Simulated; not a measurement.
**Se: a listed cell, distorted in several ways**

Aim: see how energy, forces, stress and gap of Se answer to moves of single atoms, distortions that keep the symmetry, other functionals. Nothing is relaxed unless a step says so.

Computed with an electronic-structure code (DFT PBE, scalar-relativistic, plane waves, PAW, unless a step's input says otherwise).

1 further run of the same task is left out (set aside as unsound or not needed).

### Step 1. Starting point

It takes space group P3_121 (No. 152, trigonal). The conventional cell has a = 4.366 Å, b = 4.366 Å, c = 4.954 Å, α = 90.00°, β = 90.00°, γ = 120.00°. Around Se (site symmetry 2) lie 2 Se at 2.37 Å.

Coordinates:

```cif
data_structure
_symmetry_space_group_name_H-M 'P3_121'
_symmetry_Int_Tables_number 152
_cell_length_a 4.3662
_cell_length_b 4.3662
_cell_length_c 4.9536
_cell_angle_alpha 90.000
_cell_angle_beta 90.000
_cell_angle_gamma 120.000
_cell_volume 81.78
loop_
_atom_site_label
_atom_site_type_symbol
_atom_site_symmetry_multiplicity
_atom_site_Wyckoff_symbol
_atom_site_fract_x
_atom_site_fract_y
_atom_site_fract_z
_atom_site_occupancy
Se1 Se 3 a 0.22540 0.00000 0.33333 1
```

The structure comes from the Crystallography Open Database.

### Step 2. One atom moved

Against the listed cell: atom 3 (Se) moved by 0.23 Å.

Contents of input.yaml:

```yaml
crystal:
  lattice:
    - [4.3661999489, 0.0, 0.0]
    - [-2.1830999745, 3.7812400738, 0.0]
    - [0.0, 0.0, 4.9536]
  atoms:
    - { symbol: Se, position: [0.2254, 0.0, 0.3333333333] }
    - { symbol: Se, position: [0.0, 0.2254, 0.6666666667] }
    - { symbol: Se, position: [0.8043042567, 0.7646667508, 0.0327378068] }
basis:
  ecutwfc: 420
kpoints:
  mp_grid: { grid: [9, 9, 6] }
hamiltonian:
  xc: pbe
scf:
  occupations: { method: gaussian, width: 0.02 }
output:
  forces: true
  stress: true
  eigenvalues: true
  populations: true
```

The log of the run:

```text
Warning: RAYON_NUM_THREADS=1 ignored (pool sized by the plan → 1); use --threads N
Engine: dft, aarch64-unknown-linux-gnu
Pseudopotentials: kind: paw
Pseudopotential: Se, paw, valence charge 16, recommended cutoff 420 eV (normal), Se.paw
Functional definition: PBE
  parameter kappa = 0.804
  parameter beta = 0.06672455060314922
  exchange = pbe_x(kappa = kappa, mu = beta*pi^2/3)
  correlation = pbe_c(beta = beta)
Crystal: 3 atoms, lattice volume = 81.782 Å³
Basis set: ecut = 420 eV, 1583 PW (Γ), exchange–correlation on 60×60×72 points (8 copies of the dense FFT grid, shifted against one another)
Bands: 29, of which v1, the nominal top of the filled ones, is band 24 counted from 1 (23 counted from 0)
Symmetry: 1 space group operations
Space group: P1 (ITA 1), of the structure as read, at distance tolerance 4.3e-5 Å
k-points: 244 of 486 (time reversal used)
Non-local potential: Se, projectors of the file, l = 0: 2, l = 1: 2, l = 2: 3, l = 3: 1
PAW form: soft (Blöchl's): semilocal exchange-correlation on the pseudo side does not see the compensation charge
PAW one-centre angular grid: Se, 590 points (default); XC on 64 Gauss nodes
Initial density: superposition of atomic densities (neutral atoms: chi_scale 0, normalization atom), corrected by the library's trained network
Initial wavefunctions: pseudopotential atomic-orbital guess
Functional: x = pbe(κ = 0.804, μ = 0.2195149727645171), c = pbe(β = 0.06672455060314922)
SCF iter   1: F=—  HF=-16406.927659 eV  |F-HF|=—  |Δ(HF+E_count)|=         —  Δρ=1.44e-3  dr2=1.42e-3  ethr=1.77e-3  ⟨swp⟩=6.3  Hψ=31149  notcnv=0
preconditioner: auto → Resta (q_TF=auto, 2.496 Å⁻¹)  ε∞=3.7  [insulator: Δε(μ)=0.425 eV  Ē_g=10.573 eV  σ=0.020 eV  W_gap=1.00  n_scr=20 (ndim 8)  ℏωp=17.4 eV  f_vac=0.099  D(μ)=0.00/eV (n_scr^D=0)  ε∞_Penn≈3.7]
SCF iter   2: F=—  HF=-16406.927891 eV  |F-HF|=—  |Δ(HF+E_count)|=   2.32e-4  Δρ=8.53e-4  dr2=4.40e-4  ethr=2.96e-6  ⟨swp⟩=2.0  Hψ=15860  notcnv=0  defer=244
SCF iter   3: F=—  HF=-16406.928208 eV  |F-HF|=—  |Δ(HF+E_count)|=   3.16e-4  Δρ=2.74e-4  dr2=6.16e-5  ethr=9.16e-7  ⟨swp⟩=2.0  Hψ=11753  notcnv=0  defer=244
SCF iter   4: F=—  HF=-16406.928248 eV  |F-HF|=—  |Δ(HF+E_count)|=   4.00e-5  Δρ=7.87e-5  dr2=4.48e-6  ethr=1.28e-7  ⟨swp⟩=2.3  Hψ=11978  notcnv=0  defer=244
SCF iter   5: F=—  HF=-16406.928250 eV  |F-HF|=—  |Δ(HF+E_count)|=   2.30e-6  Δρ=2.62e-5  dr2=6.15e-7  ethr=9.32e-9  ⟨swp⟩=2.0  Hψ=10551  notcnv=0  defer=244
SCF iter   6: F=—  HF=-16406.928251 eV  |F-HF|=—  |Δ(HF+E_count)|=   6.37e-7  Δρ=9.88e-6  dr2=1.47e-7  ethr=2.08e-10  ⟨swp⟩=8.1  Hψ=35143  notcnv=0
SCF iter   7: F=-16406.928251 eV  HF=-16406.928251 eV  |F-HF|=7.20e-9  |Δ(HF+E_count)|=   3.34e-8  Δρ=3.93e-6  dr2=1.70e-8  ethr=2.08e-10  ⟨swp⟩=4.5  Hψ=26825  notcnv=0
SCF 1 converged in 7 iterations: F = -16406.928251 eV  dr2 = 1.70e-8
SCF converged after 7 iterations
Free energy (F): -16406.928251 eV
Harris-Foulkes:  -16406.928251 eV  (|F-HF|=7.20e-9)
Internal energy: -16406.928251 eV  (E = F + TS)
E sigma→0 (E₀):  -16406.928251 eV
Fermi energy:    7.339063 eV
--- Per-component energies (eV) ---
  E_band       = -1227.246762
  E_kinetic    = 353.790925
  E_local      = -7803.592972  (includes V_loc(G=0)·N_el)
  E_nonlocal   = -1783.523693
  E_hartree    = 3822.884054
  E_xc         = -311.719063
  E_vxc        = -293.161180  (∫ρ·V_xc dr)
  E_paw        = -5735.557096  (= ΣΔE_a)
  E_vpaw       = 653.471721  (= ΣTr[D̂ρ^β])
  E_aug_tail   = -0.001768  (compensation charges beyond the density's cutoff)
  E_ewald      = -4949.208639
  E_smearing   = -0.000000  (= −TS)
  E_closure    = -0.000000  (closes the sum)
  Σ components = -16406.928251   (vs F -16406.928251, Δ=0.00e0)
--- Forces (eV/Å), atoms counted from 1 ---
  atom   1  Se     1.68447976     0.72156108     1.54457695
  atom   2  Se    -0.08232463     0.09884213     0.65255515
  atom   3  Se    -1.60215766    -0.82040408    -2.19712607
  max |Σ_I F_I| component: 6.04e-6 eV/Å
--- Stress (GPa, compression-positive) ---
        6.034224       2.387526       4.006670
        2.387526       2.517938       4.734437
        4.006670       4.734436       7.179957
  P = ⅓ Tr σ = 5.2440 GPa (52.440 kbar)
--- Band table (eV; the first three rows and the last of 244) ---
  k-point 0: bands = ["-41.5706", "-41.5361", "-41.4010", "-41.3666", "-41.3553", "-41.3184", "-41.2821", "-41.1842", "-41.1341", "-41.1104", "-41.1076", "-41.0856", "-40.9043", "-40.8616", "-40.8068", "-9.2672", "-5.2444", "-4.3892", "2.6928", "2.9347", "3.2901", "4.5982", "5.0174", "6.5328", "8.3087", "8.8097", "9.8473", "12.9763", "13.0872"]
  k-point 1: bands = ["-41.5707", "-41.5361", "-41.4011", "-41.3662", "-41.3553", "-41.3184", "-41.2825", "-41.1842", "-41.1340", "-41.1106", "-41.1076", "-41.0853", "-40.9043", "-40.8616", "-40.8068", "-9.1576", "-5.9697", "-3.6707", "2.4495", "3.0191", "3.3721", "4.7677", "5.1131", "6.3248", "8.1011", "8.6176", "9.5762", "13.3695", "13.6489"]
  k-point 2: bands = ["-41.5709", "-41.5361", "-41.4011", "-41.3652", "-41.3554", "-41.3184", "-41.2832", "-41.1843", "-41.1340", "-41.1111", "-41.1076", "-41.0848", "-40.9043", "-40.8616", "-40.8068", "-8.8688", "-6.8434", "-2.8530", "2.0318", "3.1774", "3.5058", "5.0578", "5.3511", "5.9126", "7.7298", "8.3208", "9.1757", "13.3547", "13.9867"]
  k-point 243: bands = ["-41.5706", "-41.5360", "-41.4009", "-41.3657", "-41.3554", "-41.3184", "-41.2831", "-41.1842", "-41.1340", "-41.1106", "-41.1076", "-41.0853", "-40.9043", "-40.8615", "-40.8068", "-8.7764", "-5.8901", "-4.2441", "1.5659", "1.9639", "3.1903", "4.7191", "5.3235", "6.0230", "8.5114", "9.5432", "10.7939", "12.4039", "13.6955"]
--- Löwdin populations: 3 sites ---
  site symbol       q [e]
     0     Se     15.8574
     1     Se     16.0432
     2     Se     15.9371
  spilling = 0.003381 (of n_electrons = 48.000000)
```

It took 72 s on 1 thread of an Arm CPU, shared host; peak memory 0.61 GiB.

By site:

```
atom  Löwdin electrons
 Se1             15.86
 Se2             16.04
 Se3             15.94
```

The Löwdin counts miss 0.16 of the 48 electrons, which the atomic orbitals do not span, so they are no charges.

Sizes of the forces (eV/Å): Se1 2.40, Se2 0.67, Se3 2.84.

### Step 3. A distortion that keeps the symmetry

Against the listed cell: strain xx, yy, zz, yz, xz, xy = +2.0, +2.0, +0.5, +0.0, +0.0, +0.0 %; atoms moved by 0.25 Å root mean square, at most 0.25 Å.

Contents of input.yaml:

```yaml
crystal:
  lattice:
    - [4.4542662019, 0.0, 0.0]
    - [-2.227133101, 3.8575076861, 0.0]
    - [0.0, 0.0, 4.979210112]
  atoms:
    - { symbol: Se, position: [0.1681419718, 0.0, 0.3333333333] }
    - { symbol: Se, position: [0.0, 0.1681419718, 0.6666666667] }
    - { symbol: Se, position: [0.8318580282, 0.8318580282, 0.0] }
basis:
  ecutwfc: 420
kpoints:
  mp_grid: { grid: [9, 9, 6] }
hamiltonian:
  xc: pbe
scf:
  occupations: { method: gaussian, width: 0.02 }
output:
  forces: true
  stress: true
  eigenvalues: true
```

The log of the run:

```text
Warning: RAYON_NUM_THREADS=1 ignored (pool sized by the plan → 1); use --threads N
[... 8 set-up lines as earlier in the session ...]
Crystal: 3 atoms, lattice volume = 85.555 Å³
Basis set: ecut = 420 eV, 1691 PW (Γ), exchange–correlation on 60×60×72 points (8 copies of the dense FFT grid, shifted against one another)
Bands: 29, of which v1, the nominal top of the filled ones, is band 24 counted from 1 (23 counted from 0)
Symmetry: 6 space group operations
Space group: P3121 (ITA 152), of the structure as read, at distance tolerance 4.4e-5 Å
k-points: 62 of 486 (time reversal used)
[... 6 set-up lines as earlier in the session ...]
SCF iter   1: F=—  HF=-16404.960481 eV  |F-HF|=—  |Δ(HF+E_count)|=         —  Δρ=2.42e-3  dr2=6.07e-3  ethr=1.77e-3  ⟨swp⟩=6.7  Hψ=8192  notcnv=0
preconditioner: auto → Resta (q_TF=auto, 2.478 Å⁻¹)  ε∞=3.2  [insulator: Δε(μ)=0.171 eV  Ē_g=11.544 eV  σ=0.020 eV  W_gap=0.67  n_scr=20 (ndim 8)  ℏωp=17.0 eV  f_vac=0.184  D(μ)=0.63/eV (n_scr^D=0)  ε∞_Penn≈3.2]
SCF iter   2: F=—  HF=-16404.960337 eV  |F-HF|=—  |Δ(HF+E_count)|=   1.44e-4  Δρ=1.24e-3  dr2=1.15e-3  ethr=1.26e-5  ⟨swp⟩=2.0  Hψ=4031  notcnv=0  defer=61
SCF iter   3: F=—  HF=-16404.960943 eV  |F-HF|=—  |Δ(HF+E_count)|=   6.06e-4  Δρ=4.23e-4  dr2=1.40e-4  ethr=2.40e-6  ⟨swp⟩=3.0  Hψ=3474  notcnv=0  defer=61
SCF iter   4: F=—  HF=-16404.961031 eV  |F-HF|=—  |Δ(HF+E_count)|=   8.79e-5  Δρ=1.45e-4  dr2=2.20e-5  ethr=2.91e-7  ⟨swp⟩=2.0  Hψ=3091  notcnv=0  defer=61
SCF iter   5: F=—  HF=-16404.961073 eV  |F-HF|=—  |Δ(HF+E_count)|=   4.20e-5  Δρ=4.05e-5  dr2=1.53e-6  ethr=4.58e-8  ⟨swp⟩=2.0  Hψ=3209  notcnv=0  defer=61
SCF iter   6: F=-16404.961075 eV  HF=-16404.961075 eV  |F-HF|=5.03e-8  |Δ(HF+E_count)|=   2.24e-6  Δρ=6.44e-6  dr2=2.67e-8  ethr=2.08e-10  ⟨swp⟩=7.9  Hψ=9088  notcnv=0
SCF 1 converged in 6 iterations: F = -16404.961075 eV  dr2 = 2.67e-8
SCF converged after 6 iterations
Free energy (F): -16404.961075 eV
Harris-Foulkes:  -16404.961075 eV  (|F-HF|=5.03e-8)
Internal energy: -16404.960948 eV  (E = F + TS)
E sigma→0 (E₀):  -16404.961012 eV
Entropy (-TS):   -0.000127 eV (-0.042 meV/atom)
Fermi energy:    6.790363 eV
--- Per-component energies (eV) ---
  E_band       = -1262.971738
  E_kinetic    = 365.617941
  E_local      = -8584.246902  (includes V_loc(G=0)·N_el)
  E_nonlocal   = -1784.758589
  E_hartree    = 4191.041628
  E_xc         = -316.343749
  E_vxc        = -299.161989  (∫ρ·V_xc dr)
  E_paw        = -5733.721692  (= ΣΔE_a)
  E_vpaw       = 657.492703  (= ΣTr[D̂ρ^β])
  E_aug_tail   = -0.001845  (compensation charges beyond the density's cutoff)
  E_ewald      = -4542.547741
  E_smearing   = -0.000127  (= −TS)
  E_closure    = -0.000000  (closes the sum)
  Σ components = -16404.961075   (vs F -16404.961075, Δ=0.00e0)
--- Forces (eV/Å), atoms counted from 1 ---
  atom   1  Se     7.01577602     0.00000000    -0.00000000
  atom   2  Se    -3.50788801     6.07584026    -0.00000000
  atom   3  Se    -3.50788801    -6.07584026     0.00000000
  max |Σ_I F_I| component: 1.51e-16 eV/Å
--- Stress (GPa, compression-positive) ---
       15.489224      -0.000000      -0.000000
       -0.000000      15.489224      -0.000000
       -0.000000      -0.000000      36.303537
  P = ⅓ Tr σ = 22.4273 GPa (224.273 kbar)
--- Band table (eV; the first three rows and the last of 62) ---
  k-point 0: bands = ["-42.0696", "-42.0696", "-41.9928", "-41.8897", "-41.8897", "-41.7981", "-41.7847", "-41.7561", "-41.7561", "-41.6643", "-41.6593", "-41.6593", "-41.6493", "-41.6097", "-41.6097", "-11.1766", "-6.1539", "-6.1539", "1.6420", "1.6420", "3.0030", "3.6573", "3.6573", "5.8565", "9.6164", "9.6164", "10.7713", "11.2595", "12.6013"]
  k-point 1: bands = ["-42.0770", "-42.0566", "-41.9957", "-41.9131", "-41.8666", "-41.8132", "-41.7731", "-41.7681", "-41.7421", "-41.6641", "-41.6627", "-41.6553", "-41.6484", "-41.6169", "-41.6053", "-11.0269", "-7.5919", "-4.6081", "1.1859", "1.7764", "2.9546", "3.4235", "4.3731", "5.6671", "8.8087", "9.6274", "10.3367", "12.0145", "12.4655"]
  k-point 2: bands = ["-42.0798", "-42.0391", "-42.0049", "-41.9306", "-41.8497", "-41.8295", "-41.7727", "-41.7666", "-41.7306", "-41.6688", "-41.6572", "-41.6528", "-41.6457", "-41.6270", "-41.6031", "-10.5803", "-8.8393", "-3.0939", "0.1929", "2.0091", "2.7495", "3.9515", "4.9831", "5.3981", "7.7170", "9.1303", "9.6544", "12.8351", "13.4256"]
  k-point 61: bands = ["-42.0803", "-42.0203", "-42.0203", "-41.9371", "-41.8399", "-41.8399", "-41.7694", "-41.7694", "-41.7261", "-41.6710", "-41.6527", "-41.6527", "-41.6385", "-41.6385", "-41.6020", "-9.6728", "-9.6728", "-2.8581", "-0.8930", "1.3640", "1.3640", "4.1242", "6.4657", "6.4657", "6.6663", "10.7463", "10.7463", "12.4948", "13.3182"]
```

It took 15 s on 1 thread of an Arm CPU, shared host; peak memory 0.36 GiB.

### Step 4. Another functional, on a distorted cell: LDA

Against the listed cell: strain xx, yy, zz, yz, xz, xy = +4.7, +4.7, +1.7, +0.0, +0.0, +0.0 %; atoms moved by 0.10 Å root mean square, at most 0.10 Å.

Contents of input.yaml:

```yaml
crystal:
  lattice:
    - [4.5704071205, 0.0, 0.0]
    - [-2.2852035603, 3.9580886721, 0.0]
    - [0.0, 0.0, 5.036671872]
  atoms:
    - { symbol: Se, position: [0.2483032113, 0.0, 0.3333333333] }
    - { symbol: Se, position: [0.0, 0.2483032113, 0.6666666667] }
    - { symbol: Se, position: [0.7516967887, 0.7516967887, 0.0] }
basis:
  ecutwfc: 420
kpoints:
  mp_grid: { grid: [9, 9, 6] }
hamiltonian:
  xc: lda
scf:
  occupations: { method: gaussian, width: 0.02 }
output:
  forces: true
  stress: true
  eigenvalues: true
  populations: true
```

The log of the run:

```text
Warning: RAYON_NUM_THREADS=1 ignored (pool sized by the plan → 1); use --threads N
[... 3 set-up lines as earlier in the session ...]
Functional definition: SPW92
  exchange = slater_x
  correlation = pw_c
Crystal: 3 atoms, lattice volume = 91.114 Å³
Basis set: ecut = 420 eV, 1847 PW (Γ)
Bands: 29, of which v1, the nominal top of the filled ones, is band 24 counted from 1 (23 counted from 0)
[... 1 set-up line as earlier in the session ...]
Space group: P3121 (ITA 152), of the structure as read, at distance tolerance 4.5e-5 Å
k-points: 62 of 486 (time reversal used)
[... 2 set-up lines as earlier in the session ...]
PAW frozen core: Se, regenerated for the run's functional, and the local potential with it (the file was generated under x = pbe(κ = 0.804, μ = 0.2195149727645171), c = pbe(β = 0.06672455060314922))
[... 3 set-up lines as earlier in the session ...]
Functional: x = slater, c = lda
SCF iter   1: F=—  HF=-16149.044942 eV  |F-HF|=—  |Δ(HF+E_count)|=         —  Δρ=4.29e-3  dr2=7.93e-3  ethr=1.77e-3  ⟨swp⟩=6.2  Hψ=7386  notcnv=0
preconditioner: auto → Resta (q_TF=auto, 2.452 Å⁻¹)  ε∞=4.0  [insulator: Δε(μ)=0.477 eV  Ē_g=9.543 eV  σ=0.020 eV  W_gap=1.00  n_scr=20 (ndim 8)  ℏωp=16.5 eV  f_vac=0.110  D(μ)=0.00/eV (n_scr^D=0)  ε∞_Penn≈4.0]
SCF iter   2: F=—  HF=-16149.043814 eV  |F-HF|=—  |Δ(HF+E_count)|=   1.13e-3  Δρ=2.32e-3  dr2=2.41e-3  ethr=1.65e-5  ⟨swp⟩=2.0  Hψ=2684  notcnv=0  defer=58
SCF iter   3: F=—  HF=-16149.043604 eV  |F-HF|=—  |Δ(HF+E_count)|=   2.10e-4  Δρ=2.73e-4  dr2=8.10e-5  ethr=5.01e-6  ⟨swp⟩=2.7  Hψ=3181  notcnv=0  defer=58
SCF iter   4: F=—  HF=-16149.043626 eV  |F-HF|=—  |Δ(HF+E_count)|=   2.16e-5  Δρ=1.05e-4  dr2=1.36e-5  ethr=1.69e-7  ⟨swp⟩=2.0  Hψ=3224  notcnv=0  defer=58
SCF iter   5: F=—  HF=-16149.043601 eV  |F-HF|=—  |Δ(HF+E_count)|=   2.46e-5  Δρ=3.84e-5  dr2=2.27e-6  ethr=2.84e-8  ⟨swp⟩=2.0  Hψ=3224  notcnv=0  defer=58
SCF iter   6: F=—  HF=-16149.043602 eV  |F-HF|=—  |Δ(HF+E_count)|=   1.06e-6  Δρ=1.34e-5  dr2=1.94e-7  ethr=4.74e-9  ⟨swp⟩=2.0  Hψ=2001  notcnv=0  defer=58
SCF iter   7: F=-16149.043602 eV  HF=-16149.043602 eV  |F-HF|=6.73e-11  |Δ(HF+E_count)|=   8.87e-8  Δρ=2.50e-6  dr2=4.85e-9  ethr=2.08e-10  ⟨swp⟩=7.1  Hψ=7085  notcnv=0
SCF 1 converged in 7 iterations: F = -16149.043602 eV  dr2 = 4.85e-9
SCF converged after 7 iterations
Free energy (F): -16149.043602 eV
Harris-Foulkes:  -16149.043602 eV  (|F-HF|=6.73e-11)
Internal energy: -16149.043602 eV  (E = F + TS)
E sigma→0 (E₀):  -16149.043602 eV
Fermi energy:    5.419165 eV
--- Per-component energies (eV) ---
  E_band       = -1302.249693
  E_kinetic    = 345.736846
  E_local      = -7886.066740  (includes V_loc(G=0)·N_el)
  E_nonlocal   = -1762.998694
  E_hartree    = 3827.337643
  E_xc         = -305.008925
  E_vxc        = -287.920504  (∫ρ·V_xc dr)
  E_paw        = -5483.764385  (= ΣΔE_a)
  E_vpaw       = 634.323722  (= ΣTr[D̂ρ^β])
  E_aug_tail   = -0.001842  (compensation charges beyond the density's cutoff)
  E_ewald      = -4890.929593
  E_core_change = 6.652087  (= ΣΔE_core)
  E_smearing   = -0.000000  (= −TS)
  E_closure    = 0.000000  (closes the sum)
  Σ components = -16149.043602   (vs F -16149.043602, Δ=0.00e0)
--- Forces (eV/Å), atoms counted from 1 ---
  atom   1  Se    -1.47495840    -0.00000000    -0.00000000
  atom   2  Se     0.73747920    -1.27735144     0.00000000
  atom   3  Se     0.73747920     1.27735144    -0.00000000
  max |Σ_I F_I| component: 9.25e-18 eV/Å
--- Stress (GPa, compression-positive) ---
       -9.358484      -0.000000      -0.000000
       -0.000000      -9.358484       0.000000
       -0.000000       0.000000      -8.658044
  P = ⅓ Tr σ = -9.1250 GPa (-91.250 kbar)
--- Band table (eV; the first three rows and the last of 62) ---
  k-point 0: bands = ["-43.1294", "-43.1294", "-43.1153", "-43.1148", "-43.1148", "-43.0920", "-42.9322", "-42.9312", "-42.9312", "-42.9092", "-42.9092", "-42.9082", "-42.8617", "-42.8510", "-42.8510", "-9.4843", "-6.3382", "-6.3382", "1.7815", "1.9138", "1.9138", "3.5818", "3.5818", "4.6689", "6.4609", "6.4734", "6.4734", "10.9970", "11.8701"]
  k-point 1: bands = ["-43.1348", "-43.1232", "-43.1154", "-43.1154", "-43.1134", "-43.0934", "-42.9321", "-42.9314", "-42.9309", "-42.9094", "-42.9090", "-42.9083", "-42.8612", "-42.8530", "-42.8495", "-9.3752", "-7.1142", "-5.6505", "1.7606", "1.8527", "2.0577", "3.4644", "3.8714", "4.5496", "6.1957", "6.2274", "6.3877", "11.5873", "11.9980"]
  k-point 2: bands = ["-43.1384", "-43.1185", "-43.1158", "-43.1158", "-43.1097", "-43.0976", "-42.9320", "-42.9317", "-42.9308", "-42.9096", "-42.9087", "-42.9084", "-42.8597", "-42.8553", "-42.8486", "-9.0542", "-7.8760", "-5.1662", "1.6175", "2.0272", "2.1792", "3.5319", "4.1962", "4.2020", "5.8022", "5.8378", "6.2071", "11.9590", "11.9686"]
  k-point 61: bands = ["-43.1397", "-43.1164", "-43.1164", "-43.1159", "-43.1035", "-43.1035", "-42.9320", "-42.9320", "-42.9305", "-42.9100", "-42.9084", "-42.9084", "-42.8584", "-42.8584", "-42.8469", "-8.1418", "-8.1418", "-5.9452", "0.4819", "0.7855", "0.7855", "4.7084", "4.9039", "4.9039", "6.0013", "6.9583", "6.9583", "12.0952", "13.5266"]
--- Löwdin populations: 3 sites ---
  site symbol       q [e]
     0     Se     15.9677
     1     Se     15.9677
     2     Se     15.9677
  spilling = 0.002018 (of n_electrons = 48.000000)
```

Run time: 19 s. Hardware: 1 thread of an Arm CPU, shared host; peak memory 0.36 GiB.

By site:

```
atom  Löwdin electrons
 Se1             15.97
 Se2             15.97
 Se3             15.97
```

(Part 1 of 2 ends here.)
